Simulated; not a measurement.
**CF3GeNO: Born-Oppenheimer dynamics**

Aim: follow CF3GeNO for 30 steps with a Nosé-Hoover thermostat (700 K) and see how far bonds stretch and how energy moves between motion and potential.

The runs use an electronic-structure code, Gaussian basis; PBE/def2-SVP with D4 dispersion.

### 1 The geometry

The structure was relaxed beforehand with PBE0-D4 in a triple-zeta def2 set.

SMILES `O=C=[N][Ge]([F])([F])[F]`, 7 atoms, charge 0, spin multiplicity 1.

Atoms are counted from 1 here; the program's logs count them from 0.

Bond lengths: O1–C2 1.156 Å, C2–N3 1.208 Å, N3–Ge4 1.776 Å, Ge4–F5 1.694 Å, Ge4–F6 1.699 Å, Ge4–F7 1.699 Å. Angles: O1–C2–N3 175.5°, C2–N3–Ge4 137.4°, N3–Ge4–F5 109.1°, N3–Ge4–F6 111.9°, N3–Ge4–F7 111.9°, F5–Ge4–F6 108.1°, F5–Ge4–F7 108.1°, F6–Ge4–F7 107.6°.

### 2 The run

The input, in.yaml:

```yaml
crystal:
  periodic: [false, false, false]
  atoms:
    - {symbol: O, position_ang: [1.205791, -2.164475, 1.607571]}
    - {symbol: C, position_ang: [0.998153, -1.214155, 0.983880]}
    - {symbol: N, position_ang: [0.871529, -0.197573, 0.342986]}
    - {symbol: Ge, position_ang: [-0.427798, 0.651302, -0.520731]}
    - {symbol: F, position_ang: [0.195473, 2.072923, -1.198696]}
    - {symbol: F, position_ang: [-1.705627, 1.076524, 0.515725]}
    - {symbol: F, position_ang: [-1.076423, -0.292446, -1.776336]}
basis:
  gaussian: {orbitals: def2-SVP}
hamiltonian: {xc: {name: PBE}, dispersion: d4}
md: {timestep: 1 fs, n_steps: 30, ensemble: nvt_nose_hoover, temperature: 700, initial_velocities: maxwell_boltzmann, seed: 173}
```

Started as:

```
$ dft run in.yaml --threads 4 --pin off --events-out ev --progress --plain --max-ram 10444MiB
```

Standard output:

```text
Functional definition: PBE
  name "PBE"
  cite "Perdew, Burke & Ernzerhof, Phys. Rev. Lett. 77, 3865 (1996) doi:10.1103/PhysRevLett.77.3865"
  parent pbe
  parameter kappa = 0.804
  parameter beta = 0.06672455060314922
  exchange = pbe_x(kappa = kappa, mu = beta*pi^2/3)
  correlation = pbe_c(beta = beta)
1268 factors; their error is unknown
mean field evaluation 1: about -69198.0674 eV, gradient 7.9e1 eV
mean field evaluation 2: about -69173.9387 eV, gradient 1.4e2 eV
mean field evaluation 4: about -69208.0692 eV, gradient 1.3e1 eV
mean field evaluation 8: about -69208.3680 eV, gradient 2.5e-1 eV
mean field evaluation 16: about -69208.2889 eV, gradient 1.4e-4 eV
mean field -69208.28886849 eV, -2543.3577048540 hartree, gradient 5.9e-5 eV, S^2 0.000000; 0 other end points of the search recorded, 0 dependent functions left out
the calculation of the forces begins
reference -69208.28889684 eV, -2543.3577058956 hartree; 40, 40 occupied and 76, 76 virtual orbitals, 1268 factors
md step     0: t =     0.00 fs  T =   700.0 K  F+E_penalty+E_count = -69208.45922856 eV  E_kin = 0.452410 eV  conserved = -69208.00681856 eV  (27 SCF iters)
these checks for a lower state are left out or cut short: starts, cluster_reference, orbital_swaps, neighbouring_geometries, increment
1268 factors; their error is unknown
mean field -69208.27851441 eV, -2543.3573243486 hartree, gradient 1.6e-5 eV, S^2 0.000000; 0 other end points of the search recorded, 0 dependent functions left out
the calculation of the forces begins
reference -69208.27854278 eV, -2543.3573253912 hartree; 40, 40 occupied and 76, 76 virtual orbitals, 1268 factors
md step     1: t =     1.00 fs  T =   684.5 K  F+E_penalty+E_count = -69208.44898647 eV  E_kin = 0.442385 eV  conserved = -69208.00660200 eV  (30 SCF iters)
these checks for a lower state are left out or cut short: starts, cluster_reference, orbital_swaps, neighbouring_geometries, increment
1268 factors; their error is unknown
mean field evaluation 32: about -69208.2536 eV, gradient 1.7e-5 eV
mean field -69208.25363732 eV, -2543.3564101321 hartree, gradient 1.7e-5 eV, S^2 0.000000; 0 other end points of the search recorded, 0 dependent functions left out
the calculation of the forces begins
reference -69208.25366571 eV, -2543.3564111757 hartree; 40, 40 occupied and 76, 76 virtual orbitals, 1268 factors
md step     2: t =     2.00 fs  T =   646.8 K  F+E_penalty+E_count = -69208.42419348 eV  E_kin = 0.418040 eV  conserved = -69208.00615583 eV  (31 SCF iters)
[... from here on, the SCF cycles and remarks between the steps are left out ...]
md step     3: t =     3.00 fs  T =   596.9 K  F+E_penalty+E_count = -69208.39165568 eV  E_kin = 0.385806 eV  conserved = -69208.00586060 eV  (31 SCF iters)
md step     4: t =     4.00 fs  T =   542.2 K  F+E_penalty+E_count = -69208.35616171 eV  E_kin = 0.350398 eV  conserved = -69208.00579375 eV  (31 SCF iters)
md step     5: t =     5.00 fs  T =   484.9 K  F+E_penalty+E_count = -69208.31907538 eV  E_kin = 0.313363 eV  conserved = -69208.00577427 eV  (31 SCF iters)
md step     6: t =     6.00 fs  T =   426.0 K  F+E_penalty+E_count = -69208.28085278 eV  E_kin = 0.275350 eV  conserved = -69208.00561074 eV  (31 SCF iters)
md step     7: t =     7.00 fs  T =   369.6 K  F+E_penalty+E_count = -69208.24395775 eV  E_kin = 0.238863 eV  conserved = -69208.00526297 eV  (31 SCF iters)
md step     8: t =     8.00 fs  T =   323.4 K  F+E_penalty+E_count = -69208.21362700 eV  E_kin = 0.209032 eV  conserved = -69208.00483690 eV  (31 SCF iters)
md step     9: t =     9.00 fs  T =   297.4 K  F+E_penalty+E_count = -69208.19635908 eV  E_kin = 0.192190 eV  conserved = -69208.00449850 eV  (32 SCF iters)
md step    10: t =    10.00 fs  T =   299.2 K  F+E_penalty+E_count = -69208.19735251 eV  E_kin = 0.193393 eV  conserved = -69208.00439560 eV  (32 SCF iters)
md step    11: t =    11.00 fs  T =   331.3 K  F+E_penalty+E_count = -69208.21814536 eV  E_kin = 0.214107 eV  conserved = -69208.00460970 eV  (32 SCF iters)
md step    12: t =    12.00 fs  T =   388.2 K  F+E_penalty+E_count = -69208.25529374 eV  E_kin = 0.250918 eV  conserved = -69208.00512755 eV  (32 SCF iters)
md step    13: t =    13.00 fs  T =   457.7 K  F+E_penalty+E_count = -69208.30061425 eV  E_kin = 0.295781 eV  conserved = -69208.00582078 eV  (33 SCF iters)
md step    14: t =    14.00 fs  T =   523.2 K  F+E_penalty+E_count = -69208.34328757 eV  E_kin = 0.338117 eV  conserved = -69208.00645287 eV  (30 SCF iters)
md step    15: t =    15.00 fs  T =   570.2 K  F+E_penalty+E_count = -69208.37361258 eV  E_kin = 0.368492 eV  conserved = -69208.00675085 eV  (31 SCF iters)
md step    16: t =    16.00 fs  T =   592.0 K  F+E_penalty+E_count = -69208.38716925 eV  E_kin = 0.382623 eV  conserved = -69208.00656125 eV  (30 SCF iters)
md step    17: t =    17.00 fs  T =   593.1 K  F+E_penalty+E_count = -69208.38695140 eV  E_kin = 0.383351 eV  conserved = -69208.00602021 eV  (29 SCF iters)
md step    18: t =    18.00 fs  T =   585.5 K  F+E_penalty+E_count = -69208.38108298 eV  E_kin = 0.378378 eV  conserved = -69208.00554014 eV  (31 SCF iters)
md step    19: t =    19.00 fs  T =   579.3 K  F+E_penalty+E_count = -69208.37663138 eV  E_kin = 0.374404 eV  conserved = -69208.00548469 eV  (31 SCF iters)
md step    20: t =    20.00 fs  T =   576.0 K  F+E_penalty+E_count = -69208.37436784 eV  E_kin = 0.372261 eV  conserved = -69208.00579821 eV  (30 SCF iters)
md step    21: t =    21.00 fs  T =   569.1 K  F+E_penalty+E_count = -69208.36969607 eV  E_kin = 0.367781 eV  conserved = -69208.00604971 eV  (31 SCF iters)
md step    22: t =    22.00 fs  T =   553.3 K  F+E_penalty+E_count = -69208.35893745 eV  E_kin = 0.357609 eV  conserved = -69208.00591251 eV  (31 SCF iters)
md step    23: t =    23.00 fs  T =   531.6 K  F+E_penalty+E_count = -69208.34407177 eV  E_kin = 0.343579 eV  conserved = -69208.00552694 eV  (31 SCF iters)
md step    24: t =    24.00 fs  T =   511.9 K  F+E_penalty+E_count = -69208.33071420 eV  E_kin = 0.330867 eV  conserved = -69208.00533083 eV  (31 SCF iters)
md step    25: t =    25.00 fs  T =   498.3 K  F+E_penalty+E_count = -69208.32171543 eV  E_kin = 0.322074 eV  conserved = -69208.00557928 eV  (32 SCF iters)
md step    26: t =    26.00 fs  T =   485.3 K  F+E_penalty+E_count = -69208.31333333 eV  E_kin = 0.313639 eV  conserved = -69208.00609398 eV  (32 SCF iters)
md step    27: t =    27.00 fs  T =   461.3 K  F+E_penalty+E_count = -69208.29773556 eV  E_kin = 0.298138 eV  conserved = -69208.00646144 eV  (32 SCF iters)
md step    28: t =    28.00 fs  T =   417.9 K  F+E_penalty+E_count = -69208.26913730 eV  E_kin = 0.270060 eV  conserved = -69208.00639294 eV  (32 SCF iters)
md step    29: t =    29.00 fs  T =   356.1 K  F+E_penalty+E_count = -69208.22830851 eV  E_kin = 0.230148 eV  conserved = -69208.00589502 eV  (32 SCF iters)
these checks for a lower state are left out or cut short: starts, cluster_reference, orbital_swaps, neighbouring_geometries, increment
1268 factors; their error is unknown
mean field -69208.01523846 eV, -2543.3476491358 hartree, gradient 1.7e-5 eV, S^2 0.000000; 0 other end points of the search recorded, 0 dependent functions left out
the calculation of the forces begins
reference -69208.01526639 eV, -2543.3476501621 hartree; 40, 40 occupied and 76, 76 virtual orbitals, 1268 factors
1268 factors; their error is unknown
mean field evaluation 256: about -69208.0953 eV, gradient 6.5e-1 eV
mean field -69208.01523846 eV, -2543.3476491358 hartree, gradient 1.7e-5 eV, S^2 0.000000; 1 other end points of the search recorded, 0 dependent functions left out
the calculation of the forces begins
reference -69208.01526639 eV, -2543.3476501621 hartree; 40, 40 occupied and 76, 76 virtual orbitals, 1268 factors
md step    30: t =    30.00 fs  T =   287.2 K  F+E_penalty+E_count = -69208.18269911 eV  E_kin = 0.185606 eV  conserved = -69208.00519759 eV  (29 SCF iters)
Total energy: -69208.18272704 eV, -2543.3538042274 hartree
Atom 0 at     1.130208    -2.290967     1.501433 Å, force     0.145617     1.141974    -0.332012 eV/Å
Atom 1 at     1.002176    -1.221921     1.013426 Å, force    -0.696046     1.382193    -1.018113 eV/Å
Atom 2 at     0.878137    -0.079689     0.486081 Å, force     0.948529    -2.485796     1.340079 eV/Å
Atom 3 at    -0.382298     0.703005    -0.500687 Å, force    -2.507798    -1.283817    -1.253080 eV/Å
Atom 4 at     0.166993     2.103985    -1.367823 Å, force    -0.141732    -0.390585     0.489585 eV/Å
Atom 5 at    -1.774514     1.006442     0.570113 Å, force     1.140516     0.103463    -0.901103 eV/Å
Atom 6 at    -1.096765    -0.426565    -1.773023 Å, force     1.110913     1.532568     1.674643 eV/Å
Dipole moment:     0.263233    -0.003514     0.159883 e Å
```

Hardware: 4 threads of Intel Xeon at 2.60GHz, shared host.

### 3 The trajectory

Every 2 steps, with energies from the start:

```
time (fs)  T (K)  potential (meV)  conserved (meV)  Ge4–F7 (Å)
      0.0    700              0.0             0.00       1.699
      2.0    647             35.0             0.66       1.674
      4.0    542            103.1             1.03       1.654
      6.0    426            178.4             1.21       1.640
      8.0    323            245.6             1.98       1.634
     10.0    299            261.9             2.42       1.637
     12.0    388            203.9             1.69       1.649
     14.0    523            115.9             0.37       1.668
     16.0    592             72.1             0.26       1.693
     18.0    585             78.1             1.28       1.721
     20.0    576             84.9             1.02       1.749
     22.0    553            100.3             0.91       1.777
     24.0    512            128.5             1.49       1.801
     26.0    485            145.9             0.73       1.822
     28.0    418            190.1             0.43       1.837
     30.0    287            276.5             1.62       1.845
```

Positions (Å) and forces (eV/Å) at 30.0 fs:

```xyz
7

O     1.130   -2.291    1.501    0.146    1.142   -0.332
C     1.002   -1.222    1.013   -0.696    1.382   -1.018
N     0.878   -0.080    0.486    0.949   -2.486    1.340
Ge   -0.382    0.703   -0.501   -2.508   -1.284   -1.253
F     0.167    2.104   -1.368   -0.142   -0.391    0.490
F    -1.775    1.006    0.570    1.141    0.103   -0.901
F    -1.097   -0.427   -1.773    1.111    1.533    1.675
```

### 4 Outcome

| quantity | value |
| --- | --- |
| length | 30 steps of 1.0 fs |
| temperature, first and last frame | 700, 287 K |
| temperature, second half | mean 511 K, from 287 to 593 K |
| swing of the potential | 277 meV |
| largest change of the conserved energy | 2.42 meV |
| range of Ge4–F7 | 1.634 to 1.845 Å |

**Reading.** The temperature starts at 700 K and ranges from 287 to 700 K; in so small a system it swings widely. The conserved energy moves by 2.42 meV, 0.9 % of the potential's swing, so the step is short enough for this stretch. Ge4–F7 swings most, by 0.21 Å; no bond breaks. A run of 30 fs gives no averages.
